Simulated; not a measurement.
**CsAsO3: energies, forces and stress near the listed structure**

Aim: see how energy, forces, stress and gap of CsAsO3 answer to random distortions, other functionals. Nothing is relaxed unless a step says so.

Computed with an electronic-structure code (DFT r2SCAN, scalar-relativistic, plane waves, PAW, unless a step's input says otherwise).

1 further run of the same task is left out (it didn't finish).

### Step 1. The starting structure

Symmetry: P-31m, No. 162, trigonal system. Conventional cell: a = 5.041 Å, b = 5.041 Å, c = 9.994 Å, α = 90.00°, β = 90.00°, γ = 120.00°. Cs (site symmetry 3m) is surrounded by 3 O at 2.73 Å. Around As (site symmetry 32) lie 6 O at 1.88 Å. Around O (site symmetry m) lie 2 As at 1.88 Å and 5 O at 2.39 to 2.67 Å and 1 Cs at 2.73 Å.

Coordinates:

```cif
data_structure
_symmetry_space_group_name_H-M 'P-31m'
_symmetry_Int_Tables_number 162
_cell_length_a 5.0414
_cell_length_b 5.0414
_cell_length_c 9.9941
_cell_angle_alpha 90.000
_cell_angle_beta 90.000
_cell_angle_gamma 120.000
_cell_volume 219.98
loop_
_atom_site_label
_atom_site_type_symbol
_atom_site_symmetry_multiplicity
_atom_site_Wyckoff_symbol
_atom_site_fract_x
_atom_site_fract_y
_atom_site_fract_z
_atom_site_occupancy
Cs1 Cs 2 e 0.00000 0.00000 0.20680 1
As1 As 2 d 0.33333 0.66667 0.50000 1
O1 O 6 k 0.00000 0.39820 0.60822 1
```

The structure comes from the Materials Project (structure only).

### Step 2. Another functional, on a distorted cell: PBEsol

The change: strain xx, yy, zz, yz, xz, xy = +4.6, +4.6, +4.6, +0.0, +0.0, +0.0 %.

input.yaml reads:

```yaml
crystal:
  lattice:
    - [5.2751083073, 0.0, 0.0]
    - [-2.6375541536, 4.5683778019, 0.0]
    - [0.0, 0.0, 10.4573192105]
  atoms:
    - { symbol: Cs, position: [0.0, 0.0, 0.206802] }
    - { symbol: Cs, position: [0.0, 0.0, 0.793198] }
    - { symbol: As, position: [0.3333333333, 0.6666666667, 0.5] }
    - { symbol: As, position: [0.6666666667, 0.3333333333, 0.5] }
    - { symbol: O, position: [0.0, 0.3982, 0.608222] }
    - { symbol: O, position: [0.3982, 0.0, 0.608222] }
    - { symbol: O, position: [0.3982, 0.3982, 0.391778] }
    - { symbol: O, position: [0.6018, 0.6018, 0.608222] }
    - { symbol: O, position: [0.6018, 0.0, 0.391778] }
    - { symbol: O, position: [0.0, 0.6018, 0.391778] }
basis:
  ecutwfc: 420
kpoints:
  mp_grid: { grid: [6, 6, 4] }
hamiltonian:
  xc: pbesol
scf:
  occupations: { method: gaussian, width: 0.02 }
output:
  forces: true
  stress: true
  eigenvalues: true
```

Command:

```console
$ dft run input.yaml --threads 2 --pin off --max-ram 3584MiB --backend cpu --events-out ev --progress --plain --runs-dir out
```

The log of the run (excerpt; [...] marks lines left out):

```text
Warning: RAYON_NUM_THREADS=2 ignored (pool sized by the plan → 2); use --threads N
[...]
Pseudopotentials: kind: paw
Pseudopotential: Cs, paw, valence charge 9, recommended cutoff 420 eV (normal), Cs.paw
Pseudopotential: As, paw, valence charge 15, recommended cutoff 420 eV (normal), As.paw
Pseudopotential: O, paw, valence charge 6, recommended cutoff 420 eV (normal), O.paw
Functional definition: PBEsol
[...]
Crystal: 10 atoms, lattice volume = 252.008 Å³
Basis set: ecut = 420 eV, 4889 PW (Γ), exchange–correlation on 72×72×144 points (8 copies of the dense FFT grid, shifted against one another)
Bands: 52, of which v1, the nominal top of the filled ones, is band 42 counted from 1 (41 counted from 0)
Symmetry: 12 space group operations
Space group: P-31m (ITA 162), of the structure as read, at distance tolerance 6.3e-5 Å
k-points: 24 of 144
[...]
SCF iter   1: F=—  HF=-24160.758550 eV  |F-HF|=—  |Δ(HF+E_count)|=         —  Δρ=9.23e-3  dr2=2.05e-1  ethr=1.77e-3  ⟨swp⟩=8.7  Hψ=5668  notcnv=0  defer=6
[...]
SCF iter   7: F=-24160.706606 eV  HF=-24160.706606 eV  |F-HF|=5.54e-8  |Δ(HF+E_count)|=   1.96e-6  Δρ=4.57e-6  dr2=7.61e-8  ethr=1.19e-10  ⟨swp⟩=8.1  Hψ=5667  notcnv=0
[...]
SCF converged after 7 iterations
Free energy (F): -24160.706606 eV
[...]
E sigma→0 (E₀):  -24160.706606 eV
Fermi energy:    3.786459 eV
[...]
--- Forces (eV/Å), atoms counted from 1 ---
  atom   1  Cs    -0.00000000    -0.00000000     1.10103505
  atom   2  Cs     0.00000000     0.00000000    -1.10103505
  atom   3  As     0.00000000     0.00000000     0.00000000
  atom   4  As    -0.00000000    -0.00000000    -0.00000000
  atom   5  O     -0.26734410     0.46305356    -1.23888805
  atom   6  O      0.53468820    -0.00000000    -1.23888805
  atom   7  O      0.26734410     0.46305356     1.23888805
  atom   8  O     -0.26734410    -0.46305356    -1.23888805
[...]
--- Stress (GPa, compression-positive) ---
       -9.362713       0.000000       0.000000
        0.000000      -9.362713       0.000000
        0.000000       0.000000      -9.516639
  P = ⅓ Tr σ = -9.4140 GPa (-94.140 kbar)
--- Band table (eV; the first three rows and the last of 24) ---
[...]
```

Run time: 8.1 s. Hardware: 2 threads of Intel Xeon Platinum 8488C (Sapphire Rapids), shared host; peak memory 0.71 GiB.

### Step 3. Random moves and strain, cell strained

Against the listed cell: strain xx, yy, zz, yz, xz, xy = -3.4, -1.9, -3.4, -1.0, +0.0, -0.3 %; atoms moved by 0.10 Å root mean square, at most 0.14 Å.

input.yaml reads:

```yaml
crystal:
  lattice:
    - [4.869171746, -0.0128052517, 0.0018149176]
    - [-2.4456755463, 4.2879770275, -0.0445675897]
    - [0.0035978735, -0.09994093, 9.6495966143]
  atoms:
    - { symbol: Cs, position: [0.0084331344, 0.0097571856, 0.2032979301] }
    - { symbol: Cs, position: [0.0133996998, 0.0195395658, 0.7986462183] }
    - { symbol: As, position: [0.356268093, 0.6684852595, 0.505116022] }
    - { symbol: As, position: [0.6571334478, 0.3279852046, 0.4920583088] }
    - { symbol: O, position: [0.018008365, 0.4251994609, 0.6005404625] }
    - { symbol: O, position: [0.3974259702, 0.0072629191, 0.6089984587] }
    - { symbol: O, position: [0.3754615786, 0.3812348654, 0.3945016088] }
    - { symbol: O, position: [0.6039893413, 0.607226003, 0.6142425563] }
    - { symbol: O, position: [0.5903120747, -0.0168506137, 0.3924083724] }
    - { symbol: O, position: [-0.0204297212, 0.5701601499, 0.390190062] }
basis:
  ecutwfc: 500
kpoints:
  mp_grid: { grid: [6, 6, 4] }
hamiltonian:
  xc: r2scan
scf:
  occupations: { method: gaussian, width: 0.02 }
output:
  forces: true
  stress: true
  eigenvalues: true
  populations: true
```

Command:

```console
$ dft run input.yaml --threads 2 --pin off --max-ram 3584MiB --backend cpu --events-out ev --progress --plain --runs-dir out
```

The log of the run (excerpt; [...] marks lines left out):

```text
Warning: RAYON_NUM_THREADS=2 ignored (pool sized by the plan → 2); use --threads N
[...]
[... 1 set-up line as earlier in the session ...]
Pseudopotential: Cs, paw, valence charge 9, recommended cutoff 500 eV (meta_gga), Cs.paw
Pseudopotential: As, paw, valence charge 15, recommended cutoff 500 eV (meta_gga), As.paw
Pseudopotential: O, paw, valence charge 6, recommended cutoff 500 eV (meta_gga), O.paw
Functional definition: r2SCAN
[...]
Crystal: 10 atoms, lattice volume = 201.149 Å³
Basis set: ecut = 500 eV, 5103 PW (Γ), exchange–correlation on 144×160×288 points (64 copies of the dense FFT grid, shifted against one another)
Bands: 52, of which v1, the nominal top of the filled ones, is band 42 counted from 1 (41 counted from 0)
Symmetry: 1 space group operations
Space group: P1 (ITA 1), of the structure as read, at distance tolerance 5.9e-5 Å
k-points: 76 of 144 (time reversal used)
[...]
  atom   2  Cs    -0.13473216     0.22608646     0.12281055
  atom   3  As    -3.32065606     0.24225888    -0.17969289
  atom   4  As     1.48802267    -0.01469794     2.03607840
  atom   5  O     -0.42774016    -1.93947666     2.37024277
  atom   6  O      0.40124281     0.59934739    -0.32404623
  atom   7  O      0.61830737     0.00821741    -0.15664542
  atom   8  O      1.05093709    -0.12553110    -0.33854419
[...]
--- Stress (GPa, compression-positive) ---
        5.220187      -0.935918      -0.319441
       -0.935916       3.929590      -0.889184
       -0.319442      -0.889185       6.276840
  P = ⅓ Tr σ = 5.1422 GPa (51.422 kbar)
--- Band table (eV; the first three rows and the last of 76) ---
[...]
--- Löwdin populations: 10 sites ---
  site symbol       q [e]
     0     Cs      8.1007
     1     Cs      8.1001
     2     As     13.0084
     3     As     13.0436
     4      O      6.8458
     5      O      6.8422
     6      O      6.8283
     7      O      6.8339
     8      O      6.8260
     9      O      6.8721
  spilling = 0.008319 (of n_electrons = 84.000000)
```

Run time: 61 s. Hardware: 2 threads of Intel Xeon Platinum 8488C (Sapphire Rapids), shared host; peak memory 1.3 GiB.

Site by site:

| atom | Löwdin electrons |
| --- | --- |
| Cs1 | 8.10 |
| Cs2 | 8.10 |
| As3 | 13.01 |
| As4 | 13.04 |
| O5 | 6.85 |
| O6 | 6.84 |
| O7 | 6.83 |
| O8 | 6.83 |
| O9 | 6.83 |
| O10 | 6.87 |

The Löwdin counts miss 0.70 of the 84 electrons, which the atomic orbitals do not span, so they are no charges.

### Step 4. Functional and cell changed: LDA

The change: strain xx, yy, zz, yz, xz, xy = -4.0, -4.0, +2.0, +0.0, +0.0, +0.0 %; atoms moved by 0.25 Å root mean square, at most 0.32 Å.

input.yaml reads:

```yaml
crystal:
  lattice:
    - [4.8382173187, 0.0, 0.0]
    - [-2.4191086593, 4.1900191071, 0.0]
    - [0.0, 0.0, 10.1908766912]
  atoms:
    - { symbol: Cs, position: [0.0, 0.0, 0.1946902896] }
    - { symbol: Cs, position: [0.0, 0.0, 0.8053097104] }
    - { symbol: As, position: [0.3333333333, 0.6666666667, 0.5] }
    - { symbol: As, position: [0.6666666667, 0.3333333333, 0.5] }
    - { symbol: O, position: [0.0, 0.3358231144, 0.6062414569] }
    - { symbol: O, position: [0.3358231144, 0.0, 0.6062414569] }
    - { symbol: O, position: [0.3358231144, 0.3358231144, 0.3937585431] }
    - { symbol: O, position: [0.6641768856, 0.6641768856, 0.6062414569] }
    - { symbol: O, position: [0.6641768856, 0.0, 0.3937585431] }
    - { symbol: O, position: [0.0, 0.6641768856, 0.3937585431] }
basis:
  ecutwfc: 420
kpoints:
  mp_grid: { grid: [6, 6, 4] }
hamiltonian:
  xc: lda
scf:
  occupations: { method: gaussian, width: 0.02 }
output:
  forces: true
  stress: true
  eigenvalues: true
  populations: true
```

Command:

```console
$ dft run input.yaml --threads 2 --pin off --max-ram 3584MiB --backend cpu --events-out ev --progress --plain --runs-dir out
```

The log of the run (excerpt; [...] marks lines left out):

```text
Warning: RAYON_NUM_THREADS=2 ignored (pool sized by the plan → 2); use --threads N
[...]
[... 4 set-up lines as earlier in the session ...]
Functional definition: SPW92
[...]
Crystal: 10 atoms, lattice volume = 206.592 Å³
Basis set: ecut = 420 eV, 3965 PW (Γ)
Bands: 52, of which v1, the nominal top of the filled ones, is band 42 counted from 1 (41 counted from 0)
[... 1 set-up line as earlier in the session ...]
Space group: P-31m (ITA 162), of the structure as read, at distance tolerance 5.9e-5 Å
k-points: 24 of 144
[...]
SCF iter   1: F=—  HF=-23885.987719 eV  |F-HF|=—  |Δ(HF+E_count)|=         —  Δρ=1.26e-2  dr2=3.37e-1  ethr=1.77e-3  ⟨swp⟩=7.6  Hψ=5331  notcnv=0  defer=7
[...]
  atom   2  Cs    -0.00000000     0.00000000    -0.28821485
  atom   3  As     0.00000000    -0.00000000     0.00000000
  atom   4  As    -0.00000000     0.00000000     0.00000000
  atom   5  O     -1.30821567     2.26589600    -1.78945968
  atom   6  O      2.61643133    -0.00000000    -1.78945968
  atom   7  O      1.30821567     2.26589600     1.78945968
  atom   8  O     -1.30821567    -2.26589600    -1.78945968
[...]
--- Stress (GPa, compression-positive) ---
       -5.651554      -0.000000       0.000000
       -0.000000      -5.651554       0.000000
        0.000000       0.000000     -10.109344
  P = ⅓ Tr σ = -7.1375 GPa (-71.375 kbar)
--- Band table (eV; the first three rows and the last of 24) ---
[...]
--- Löwdin populations: 10 sites ---
  site symbol       q [e]
     0     Cs      8.1098
     1     Cs      8.1098
     2     As     13.3359
     3     As     13.3359
     4      O      6.7360
     5      O      6.7360
     6      O      6.7360
     7      O      6.7360
     8      O      6.7360
     9      O      6.7360
  spilling = 0.008246 (of n_electrons = 84.000000)
```

Wall time 7.9 s (2 threads of Intel Xeon Platinum 8488C (Sapphire Rapids), shared host); peak memory 0.6 GiB.

By site:

| atom | Löwdin electrons |
| --- | --- |
| Cs1 | 8.11 |
| Cs2 | 8.11 |
| As3 | 13.34 |
| As4 | 13.34 |
| O5 | 6.74 |
| O6 | 6.74 |
| O7 | 6.74 |
| O8 | 6.74 |
| O9 | 6.74 |
| O10 | 6.74 |

The Löwdin counts miss 0.69 of the 84 electrons, which the atomic orbitals do not span, so they are no charges.

### Step 5. Summary of results

| step | case | energy (meV/atom) | pressure (GPa) | largest force (eV/Å) | gap on the mesh (eV) |
| --- | --- | --- | --- | --- | --- |
|  | listed cell, run earlier | 0 | -3.6 | 0.74 | 2.80 |
| 2 | another functional, on a distorted cell: PBEsol | n/a | -9.4 | 1.35 | 1.65 |
| 3 | random moves and strain, cell strained | +60.6 | 5.1 | 3.33 | 2.58 |
| 4 | functional and cell changed: LDA | n/a | -7.1 | 3.17 | 1.48 |

Energies are counted from the listed cell, with the smearing taken to zero. Other atoms or functionals have another zero of energy (n/a). 

At the listed geometry the pressure is -3.6 GPa and the largest force 0.74 eV/Å: not this functional's equilibrium. The comparable points lie above the listed cell.

These are semilocal Kohn-Sham gaps, which aren't the measured quantity. Such gaps usually fall short of the measured ones.
